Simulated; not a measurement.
**AlGaPH (triplet): correlated methods under varied settings**

Aim: run AlGaPH (triplet) at one geometry under a spread of methods and options, and see what each costs and gives.

Program: an electronic-structure code, Gaussian basis. Level of theory: the settings change from run to run. These are calculated values, not measurements.

27 further runs of the same task are left out: 2 for a known fault of the program, 11 that didn't finish, 14 set aside as unsound or not needed.

### Step 1. The system

The geometry is a PBE0/def2-TZVP stationary point (not a proven minimum). No spin-orbit coupling is included. The filled d shell of Ga may be among the frozen orbitals whatever the setting's name suggests; the logs give the count.

4 atoms, charge 0, spin multiplicity 3.

Atoms are counted from 1 here; the program's logs count them from 0.

Bond lengths: Al1–P2 2.264 Å, Al1–Ga3 2.612 Å, Al1–H4 1.731 Å, P2–Ga3 2.272 Å, Ga3–H4 1.923 Å. Angles: P2–Al1–Ga3 55.0°, P2–Al1–H4 102.4°, Ga3–Al1–H4 47.4°, Al1–P2–Ga3 70.3°, Al1–Ga3–P2 54.7°, Al1–Ga3–H4 41.5°, P2–Ga3–H4 96.2°, Al1–H4–Ga3 91.1°.

### Step 2. MP2 on ROHF/STO-3G

Input file in.yaml:

```yaml
crystal:
  periodic: [false, false, false]
  atoms:
    - {symbol: Al, position_ang: [0.000000, 1.003938, 1.483451]}
    - {symbol: P, position_ang: [0.000000, -1.182613, 0.896493]}
    - {symbol: Ga, position_ang: [0.000000, 0.110828, -0.971553]}
    - {symbol: H, position_ang: [0.000000, 1.800570, -0.053547]}
basis:
  gaussian: {orbitals: STO-3G}
magnetization: {spin_polarized: false, initial_magnetization: 2}
correlation: {method: mp2, electrons: all}
```

On the command line:

```console
$ dft run in.yaml --threads 1 --pin off --events-out ev --progress --plain --max-ram 2393MiB
```

What it wrote:

```text
Functional definition: HF
  name "HF"
  cite "Fock, Z. Phys. 61, 126 (1930) doi:10.1007/BF01340294"
  parent pbe
  exchange = exact_x
  correlation = 0
383 factors; integrals over basis functions are off by at most 7.5e-5 eV
mean field evaluation 1: about -67407.1049 eV, gradient 1.6e1 eV
mean field evaluation 2: about -67407.1230 eV, gradient 1.6e1 eV
mean field evaluation 4: about -67411.1948 eV, gradient 9.6e0 eV
mean field evaluation 8: about -67412.1690 eV, gradient 1.0e1 eV
mean field evaluation 16: about -67414.3610 eV, gradient 5.0e-3 eV
mean field evaluation 32: about -67414.3851 eV, gradient 7.5e-5 eV
mean field evaluation 64: about -67412.7792 eV, gradient 1.7e-4 eV
mean field evaluation 96: about -67414.3751 eV, gradient 2.5e-1 eV
mean field evaluation 128: about -67414.3842 eV, gradient 1.0e-1 eV
mean field evaluation 160: about -67414.3851 eV, gradient 1.1e-2 eV
mean field evaluation 192: about -67414.2863 eV, gradient 7.0e-1 eV
mean field evaluation 224: about -67411.0459 eV, gradient 1.2e1 eV
mean field -67414.38513053 eV, -2477.4329584355 hartree, gradient 2.6e-6 eV, S^2 2.000000; 20 other end points of the search recorded, 0 dependent functions left out
mean field evaluation 256: about -67414.8467 eV, gradient 1.9e-2 eV
unrestricted determinant -67414.86480625 eV, -2477.4505861932 hartree, S^2 2.6360
reference -67414.38513053 eV, -2477.4329584355 hartree; 31, 29 occupied and 6, 8 virtual orbitals, 383 factors
second order -3.67513832 eV of doubles, -0.03622943 eV of singles
Total energy: -67418.09649828 eV, -2477.5693486846 hartree
```

It took 6.5 s on 1 thread of Arm Neoverse V2, shared host.

### Step 3. CCSD on ROHF/6-31G*

in.yaml: that of step 2 with these lines changed.

```diff
@@ -8,4 +8,4 @@
 basis:
-  gaussian: {orbitals: STO-3G}
+  gaussian: {orbitals: "6-31G*"}
 magnetization: {spin_polarized: false, initial_magnetization: 2}
-correlation: {method: mp2, electrons: all}
+correlation: {method: ccsd, electrons: outside_noble_gas}
```

Launched as before.

What it wrote, shortened:

```text
Functional definition: HF
  name "HF"
  cite "Fock, Z. Phys. 61, 126 (1930) doi:10.1007/BF01340294"
  parent pbe
[...]
673 factors; integrals over basis functions are off by at most 9.5e-4 eV
[...]
mean field -68195.35524771 eV, -2506.1330808815 hartree, gradient 2.0e-6 eV, S^2 2.000000; 16 other end points of the search recorded, 0 dependent functions left out
[...]
determinant -68195.35524771 eV, -2506.1330808815 hartree, with singles and doubles -68201.63760541 eV, -2506.3639532687 hartree
determinant -68194.50998148 eV, -2506.1020179202 hartree, with singles and doubles -68200.51796855 eV, -2506.3228073727 hartree
determinant -68193.89494719 eV, -2506.0794158269 hartree, with singles and doubles -68200.10392223 eV, -2506.3075914511 hartree
determinant -68193.73815429 eV, -2506.0736537944 hartree, with singles and doubles -68200.13247363 eV, -2506.3086406958 hartree
[...]
determinant -68192.13978626 eV, -2506.0149148525 hartree, with singles and doubles -68198.66921502 eV, -2506.2548669336 hartree
determinant -68192.03377437 eV, -2506.0110189874 hartree, with singles and doubles -68198.49960461 eV, -2506.2486338662 hartree
determinant -68191.99308296 eV, -2506.0095236057 hartree, with singles and doubles -68198.46131937 eV, -2506.2472269093 hartree
determinant -68191.81443843 eV, -2506.0029585403 hartree, with singles and doubles -68198.13394664 eV, -2506.2351961834 hartree
24 core orbitals not correlated: weight in the atoms' cores, before any rotation towards them, 0.998 or more for the frozen orbitals, at most 0.002 for the correlated occupied ones
reference -68195.35524771 eV, -2506.1330808815 hartree; 7, 5 occupied and 44, 46 virtual orbitals, 673 factors
second order -5.45797100 eV of doubles, -0.07728530 eV of singles
cycle   1  -6.28302432 eV  change   -6.7e-4 eV  update   1.8e-3
[...]
cycle   8  -6.28398208 eV  change    9.5e-6 eV  update   9.3e-6
Total energy: -68201.63922979 eV, -2506.3640129634 hartree
```

Run time: 40 s. Hardware: 1 thread of Arm Neoverse V2, shared host.

From the report: correlation -6.2840 eV; T1 0.039; largest double amplitude 0.09.

### Step 4. CCSD(T)/6-31G*

in.yaml: that of step 3 with these lines changed.

```diff
@@ -9,3 +9,4 @@
   gaussian: {orbitals: "6-31G*"}
-magnetization: {spin_polarized: false, initial_magnetization: 2}
-correlation: {method: ccsd, electrons: outside_noble_gas}
+magnetization: {spin_polarized: true, initial_magnetization: 2}
+hamiltonian: {xc: {name: B3LYP}, pseudopotentials: {relativity: none}}
+correlation: {method: ccsd_t, electrons: outside_noble_gas}
```

Same command.

What it wrote, shortened:

```text
Functional definition: B3LYP
  name "B3LYP"
  cite "Stephens, Devlin, Chabalowski & Frisch, J. Phys. Chem. 98, 11623 (1994) doi:10.1021/j100096a001"
  cite "Becke, Phys. Rev. A 38, 3098 (1988) doi:10.1103/PhysRevA.38.3098"
  cite "Lee, Yang & Parr, Phys. Rev. B 37, 785 (1988) doi:10.1103/PhysRevB.37.785"
  cite "Vosko, Wilk & Nusair, Can. J. Phys. 58, 1200 (1980) doi:10.1139/p80-159"
[...]
673 factors; integrals over basis functions are off by at most 9.5e-4 eV
[...]
mean field -68272.69668655 eV, -2508.9753263349 hartree, gradient 8.4e-7 eV, S^2 2.006394; 4 other end points of the search recorded, 0 dependent functions left out
24 core orbitals not correlated: weight in the atoms' cores, before any rotation towards them, 0.997 or more for the frozen orbitals, at most 0.002 for the correlated occupied ones
reference -68194.61246034 eV, -2506.1057839489 hartree; 7, 5 occupied and 44, 46 virtual orbitals, 673 factors
second order -5.88718403 eV of doubles, -0.31834762 eV of singles
cycle   1  -6.30006728 eV  change   -1.0e-1 eV  update   1.0e-1
[...]
cycle  13  -6.60845089 eV  change    2.5e-7 eV  update   1.1e-5
perturbative correction -0.40677020 eV, -0.0149485289 hartree
Total energy: -68201.62768142 eV, -2506.3635885687 hartree
```

Run time: 12 s. Hardware: 1 thread of Arm Neoverse V2, shared host.

From the report: ⟨S²⟩ of the determinant 2.006 (pure triplet: 2.00); correlation -7.0152 eV; T1 0.025; largest double amplitude 0.09. The orbitals are Kohn-Sham ones, so correlation energy and T1 don't compare with those on Hartree-Fock orbitals.

### Step 5. CCSD/cc-pVDZ

in.yaml: that of step 4 with these lines changed.

```diff
@@ -8,5 +8,6 @@
 basis:
-  gaussian: {orbitals: "6-31G*"}
+  gaussian: {orbitals: cc-pVDZ}
 magnetization: {spin_polarized: true, initial_magnetization: 2}
-hamiltonian: {xc: {name: B3LYP}, pseudopotentials: {relativity: none}}
-correlation: {method: ccsd_t, electrons: outside_noble_gas}
+hamiltonian: {xc: {name: r2SCAN}}
+correlation: {method: ccsd, electrons: valence}
+accuracy: high
```

The command is unchanged.

What it wrote, shortened:

```text
Functional definition: r2SCAN
  name "r2SCAN"
  cite "Furness, Kaplan, Ning, Perdew & Sun, J. Phys. Chem. Lett. 11, 8208 (2020) doi:10.1021/acs.jpclett.0c02405"
  cite "Furness, Kaplan, Ning, Perdew & Sun, J. Phys. Chem. Lett. 11, 9248 (2020) doi:10.1021/acs.jpclett.0c03077"
  parent r2scan
[...]
1486 factors; integrals over basis functions are off by at most 4.4e-9 eV
[...]
mean field -68276.14222992 eV, -2509.1019477180 hartree, gradient 7.5e-8 eV, S^2 2.011450; 5 other end points of the search recorded, 0 dependent functions left out
19 core orbitals not correlated: weight in the atoms' cores, before any rotation towards them, 1.000 or more for the frozen orbitals, at most 0.000 for the correlated occupied ones
reference -68202.48987045 eV, -2506.3952734311 hartree; 12, 10 occupied and 37, 39 virtual orbitals, 1486 factors
second order -6.94353134 eV of doubles, -0.51164179 eV of singles
cycle   1  -7.31161764 eV  change    1.3e-1 eV  update   1.1e-1
[...]
cycle  28  -7.68360718 eV  change   2.0e-10 eV  update   1.4e-9
Total energy: -68210.17347763 eV, -2506.6776407867 hartree
```

It took 77 s on 1 thread of Arm Neoverse V2, shared host; peak memory 0.42 GiB.

From the report: ⟨S²⟩ of the determinant 2.011 (pure triplet: 2.00); correlation -7.6836 eV; T1 0.017; largest double amplitude 0.08. The orbitals are Kohn-Sham ones, so correlation energy and T1 don't compare with those on Hartree-Fock orbitals.

### Step 6. HF/cc-pVDZ

in.yaml: that of step 5 with these lines changed.

```diff
@@ -10,4 +10,4 @@
 magnetization: {spin_polarized: true, initial_magnetization: 2}
-hamiltonian: {xc: {name: r2SCAN}}
-correlation: {method: ccsd, electrons: valence}
+hamiltonian: {xc: hf}
 accuracy: high
+output: {forces: true, orbitals: {seedname: orbitals}}
```

Same command.

What it wrote, shortened:

```text
Functional definition: HF
  name "HF"
  cite "Fock, Z. Phys. 61, 126 (1930) doi:10.1007/BF01340294"
  parent pbe
[...]
1486 factors; integrals over basis functions are off by at most 4.4e-9 eV
[...]
mean field -68203.23416446 eV, -2506.4226257314 hartree, gradient 2.9e-8 eV, S^2 2.033562; 4 other end points of the search recorded, 0 dependent functions left out
[...]
reference -68203.23416446 eV, -2506.4226257314 hartree; 31, 29 occupied and 37, 39 virtual orbitals, 1486 factors
Total energy: -68203.23416446 eV, -2506.4226257314 hartree
Atom 0 at     0.000000     1.003938     1.483451 Å, force     0.000000     0.141040     0.358464 eV/Å
Atom 1 at     0.000000    -1.182613     0.896493 Å, force    -0.000000     0.077343    -0.010256 eV/Å
Atom 2 at     0.000000     0.110828    -0.971553 Å, force    -0.000000    -0.224170    -0.444455 eV/Å
Atom 3 at     0.000000     1.800570    -0.053547 Å, force     0.000000     0.005787     0.096247 eV/Å
Dipole moment:    -0.000000     0.543670    -0.193178 e Å
```

Wall time 10 s (1 thread of Arm Neoverse V2, shared host).

From the report: ⟨S²⟩ of the determinant 2.034 (pure triplet: 2.00).

### Step 7. NEVPT2(8,5)/6-31G

Input file in.yaml:

```yaml
crystal:
  periodic: [false, false, false]
  atoms:
    - {symbol: Al, position_ang: [0.000000, 1.003938, 1.483451]}
    - {symbol: P, position_ang: [0.000000, -1.182613, 0.896493]}
    - {symbol: Ga, position_ang: [0.000000, 0.110828, -0.971553]}
    - {symbol: H, position_ang: [0.000000, 1.800570, -0.053547]}
basis:
  gaussian: {orbitals: 6-31G, point_charges: [{charge: -1.00, position_ang: [2.757, 0.543, -0.135]}]}
magnetization: {spin_polarized: false, initial_magnetization: 2}
correlation: {method: sc_nevpt2, electrons: valence, active_space: {window: {electrons: 8, orbitals: 5}}}
scf: {lower_state_search: off}
```

Same command.

What it wrote, shortened:

```text
Functional definition: HF
  name "HF"
  cite "Fock, Z. Phys. 61, 126 (1930) doi:10.1007/BF01340294"
  parent pbe
[...]
560 factors; integrals over basis functions are off by at most 1.7e-4 eV
[...]
mean field -68193.84457241 eV, -2506.0775645881 hartree, gradient 2.8e-6 eV, S^2 2.000000; 0 other end points of the search recorded, 0 dependent functions left out
reference -68193.84457241 eV, -2506.0775645881 hartree; 31, 29 occupied and 26, 28 virtual orbitals, 560 factors
state -68193.86394199 eV, -2506.0782764068 hartree
state -68193.86394199 eV, -2506.0782764068 hartree; corrected -68201.51977263 eV, -2506.3596229938 hartree
WARN: 1 active orbitals are nearly empty or full. The corrections depend on them more than the energy does, and are more stable in an active space without them
Total energy: -68201.51977263 eV, -2506.3596229938 hartree
Checks for a lower state left out: stability, starts, cluster_reference, orbital_swaps, neighbouring_geometries, increment
```

It took 2.2 s on 1 thread of Arm Neoverse V2, shared host.

From the report: 25 determinants; active occupations 2.00, 2.00, 2.00, 1.00, 1.00. The report marks this result as in doubt.

### Step 8. CCSD/def2-SVP

Input file in.yaml:

```yaml
crystal:
  periodic: [false, false, false]
  atoms:
    - {symbol: Al, position_ang: [0.000000, 1.003938, 1.483451]}
    - {symbol: P, position_ang: [0.000000, -1.182613, 0.896493]}
    - {symbol: Ga, position_ang: [0.000000, 0.110828, -0.971553]}
    - {symbol: H, position_ang: [0.000000, 1.800570, -0.053547]}
basis:
  gaussian: {orbitals: def2-SVP}
magnetization: {spin_polarized: true, initial_magnetization: 2}
hamiltonian: {xc: {name: r2SCAN}}
correlation: {method: ccsd, electrons: outside_noble_gas, diis_vectors: 2}
accuracy: high
```

Launched as before.

What it wrote, shortened:

```text
Functional definition: r2SCAN
  name "r2SCAN"
  cite "Furness, Kaplan, Ning, Perdew & Sun, J. Phys. Chem. Lett. 11, 8208 (2020) doi:10.1021/acs.jpclett.0c02405"
  cite "Furness, Kaplan, Ning, Perdew & Sun, J. Phys. Chem. Lett. 11, 9248 (2020) doi:10.1021/acs.jpclett.0c03077"
  parent r2scan
[...]
1383 factors; integrals over basis functions are off by at most 4.7e-9 eV
[...]
mean field -68265.48973656 eV, -2508.7104758077 hartree, gradient 7.4e-8 eV, S^2 2.011118; 5 other end points of the search recorded, 0 dependent functions left out
24 core orbitals not correlated: weight in the atoms' cores, before any rotation towards them, 0.997 or more for the frozen orbitals, at most 0.002 for the correlated occupied ones
reference -68191.39603442 eV, -2505.9875824766 hartree; 7, 5 occupied and 42, 44 virtual orbitals, 1383 factors
second order -6.19808400 eV of doubles, -0.27988465 eV of singles
cycle   1  -6.54180776 eV  change   -7.1e-2 eV  update   1.0e-1
[...]
cycle  41  -6.85356168 eV  change  -8.3e-10 eV  update   1.0e-9
Total energy: -68198.24959610 eV, -2506.2394462229 hartree
```

It took 68 s on 1 thread of Arm Neoverse V2, shared host; peak memory 0.4 GiB.

From the report: ⟨S²⟩ of the determinant 2.011 (pure triplet: 2.00); correlation -6.8536 eV; T1 0.019; largest double amplitude 0.09. The orbitals are Kohn-Sham ones, so correlation energy and T1 don't compare with those on Hartree-Fock orbitals.

### Step 9. NEVPT4(SD)(4,3)/STO-3G

Input file in.yaml:

```yaml
crystal:
  periodic: [false, false, false]
  atoms:
    - {symbol: Al, position_ang: [0.000000, 1.003938, 1.483451]}
    - {symbol: P, position_ang: [0.000000, -1.182613, 0.896493]}
    - {symbol: Ga, position_ang: [0.000000, 0.110828, -0.971553]}
    - {symbol: H, position_ang: [0.000000, 1.800570, -0.053547]}
basis:
  gaussian: {orbitals: STO-3G}
magnetization: {spin_polarized: false, initial_magnetization: 2}
correlation: {method: fic_nevpt4_sd, electrons: outside_noble_gas, active_space: {window: {electrons: 4, orbitals: 3}}}
```

The command is unchanged.

What it wrote, shortened:

```text
Functional definition: HF
  name "HF"
  cite "Fock, Z. Phys. 61, 126 (1930) doi:10.1007/BF01340294"
  parent pbe
[...]
383 factors; integrals over basis functions are off by at most 7.5e-5 eV
[...]
mean field -67414.38513053 eV, -2477.4329584355 hartree, gradient 2.6e-6 eV, S^2 2.000000; 20 other end points of the search recorded, 0 dependent functions left out
reference -67414.38513053 eV, -2477.4329584355 hartree; 31, 29 occupied and 6, 8 virtual orbitals, 383 factors
state -67414.38513053 eV, -2477.4329584356 hartree
state -67414.38513053 eV, -2477.4329584356 hartree; corrected -67418.33709418 eV, -2477.5781904210 hartree
WARN: 1 active orbitals are nearly empty or full. The corrections depend on them more than the energy does, and are more stable in an active space without them
Total energy: -67418.33709418 eV, -2477.5781904210 hartree
```

Run time: 18 s. Hardware: 1 thread of Arm Neoverse V2, shared host.

From the report: 4 determinants; active occupations 2.00, 1.00, 1.00. The report marks this result as in doubt.

### Step 10. CCSD(T) on UHF/cc-pVDZ

Input file in.yaml:

```yaml
crystal:
  periodic: [false, false, false]
  atoms:
    - {symbol: Al, position_ang: [0.000000, 1.003938, 1.483451]}
    - {symbol: P, position_ang: [0.000000, -1.182613, 0.896493]}
    - {symbol: Ga, position_ang: [0.000000, 0.110828, -0.971553]}
    - {symbol: H, position_ang: [0.000000, 1.800570, -0.053547]}
basis:
  gaussian: {orbitals: cc-pVDZ}
magnetization: {spin_polarized: true, initial_magnetization: 2}
correlation: {method: ccsd_t, electrons: outside_noble_gas}
accuracy: high
output: {forces: true}
```

Launched as before.

What it wrote, shortened:

```text
Functional definition: HF
  name "HF"
  cite "Fock, Z. Phys. 61, 126 (1930) doi:10.1007/BF01340294"
  parent pbe
[...]
1486 factors; integrals over basis functions are off by at most 4.4e-9 eV
[...]
mean field -68203.23416446 eV, -2506.4226257314 hartree, gradient 2.9e-8 eV, S^2 2.033562; 20 other end points of the search recorded, 0 dependent functions left out
determinant -68203.23416446 eV, -2506.4226257314 hartree, with singles and doubles -68209.75004515 eV, -2506.6620799300 hartree
determinant -68202.32692132 eV, -2506.3892851608 hartree, with singles and doubles -68208.60049865 eV, -2506.6198348755 hartree
determinant -68201.69344730 eV, -2506.3660054199 hartree, with singles and doubles -68208.17644753 eV, -2506.6042512841 hartree
determinant -68201.25392692 eV, -2506.3498533442 hartree, with singles and doubles -68207.74948100 eV, -2506.5885605536 hartree
[...]
24 core orbitals not correlated: weight in the atoms' cores, before any rotation towards them, 0.998 or more for the frozen orbitals, at most 0.002 for the correlated occupied ones
reference -68203.23416446 eV, -2506.4226257314 hartree; 7, 5 occupied and 37, 39 virtual orbitals, 1486 factors
second order -5.72233886 eV of doubles, -0.00000000 eV of singles
cycle   1  -6.51622023 eV  change   -3.4e-4 eV  update   1.6e-3
[...]
cycle  23  -6.51691501 eV  change  -2.8e-10 eV  update   1.4e-9
perturbative correction -0.37598019 eV, -0.0138170170 hartree
[...]
Total energy: -68210.12705966 eV, -2506.6759349578 hartree
Atom 0 at     0.000000     1.003938     1.483451 Å, force     0.000000     0.580497     0.392930 eV/Å
Atom 1 at     0.000000    -1.182613     0.896493 Å, force     0.000000    -0.872917     0.305001 eV/Å
Atom 2 at     0.000000     0.110828    -0.971553 Å, force    -0.000000     0.234446    -0.633581 eV/Å
Atom 3 at     0.000000     1.800570    -0.053547 Å, force     0.000000     0.057975    -0.064350 eV/Å
Dipole moment:     0.000000     0.357848    -0.142187 e Å
```

It took 80 s on 1 thread of Arm Neoverse V2, shared host; peak memory 0.4 GiB.

From the report: ⟨S²⟩ of the determinant 2.034 (pure triplet: 2.00); correlation -6.8929 eV; T1 0.029; largest double amplitude 0.09.

### Step 11. The runs in one table

Where basis and cores are those of an earlier UCCSDT(Q)/cc-pVDZ run (-68210.2070 eV), and the state is the same kind, the miss against it is given. † marks a result that the program doubts.

| level | correlated | functions | energy (eV) | from UCCSDT(Q) (meV) | time |
| --- | --- | --- | --- | --- | --- |
| MP2 on ROHF/STO-3G | all | 37 | -67418.0965 |  | 6.5 s |
| CCSD on ROHF/6-31G* | outside noble gas | 75 | -68201.6392 |  | 40 s |
| CCSD(T)/6-31G* (on B3LYP orbitals) | outside noble gas | 75 | -68201.6277 |  | 12 s |
| CCSD/cc-pVDZ (on r2SCAN orbitals) | valence | 68 | -68210.1735 |  | 77 s |
| HF/cc-pVDZ |  | 68 | -68203.2342 | 6972.9 | 10 s |
| NEVPT2(8,5)/6-31G (beside a point charge) † | valence | 57 | -68201.5198 |  | 2.2 s |
| CCSD/def2-SVP (on r2SCAN orbitals) | outside noble gas | 73 | -68198.2496 |  | 68 s |
| NEVPT4(SD)(4,3)/STO-3G † | outside noble gas | 37 | -67418.3371 |  | 18 s |
| CCSD(T) on UHF/cc-pVDZ | outside noble gas | 68 | -68210.1271 | 80.0 | 80 s |

### Step 12. What came out

```
quantity                                               value
    runs                                                   9
quickest  NEVPT2(8,5)/6-31G (beside a point charge) †, 2.2 s
 slowest                        CCSD(T) on UHF/cc-pVDZ, 80 s
```

What this shows: Total energies in different bases, with other cores or another treatment of relativity can't be set against each other. CCSD(T) on UHF/cc-pVDZ took 36 times as long as NEVPT2(8,5)/6-31G (beside a point charge) †; the jobs differ in more than the method. Hartree-Fock, CASSCF and CASCI lack dynamic correlation by design.
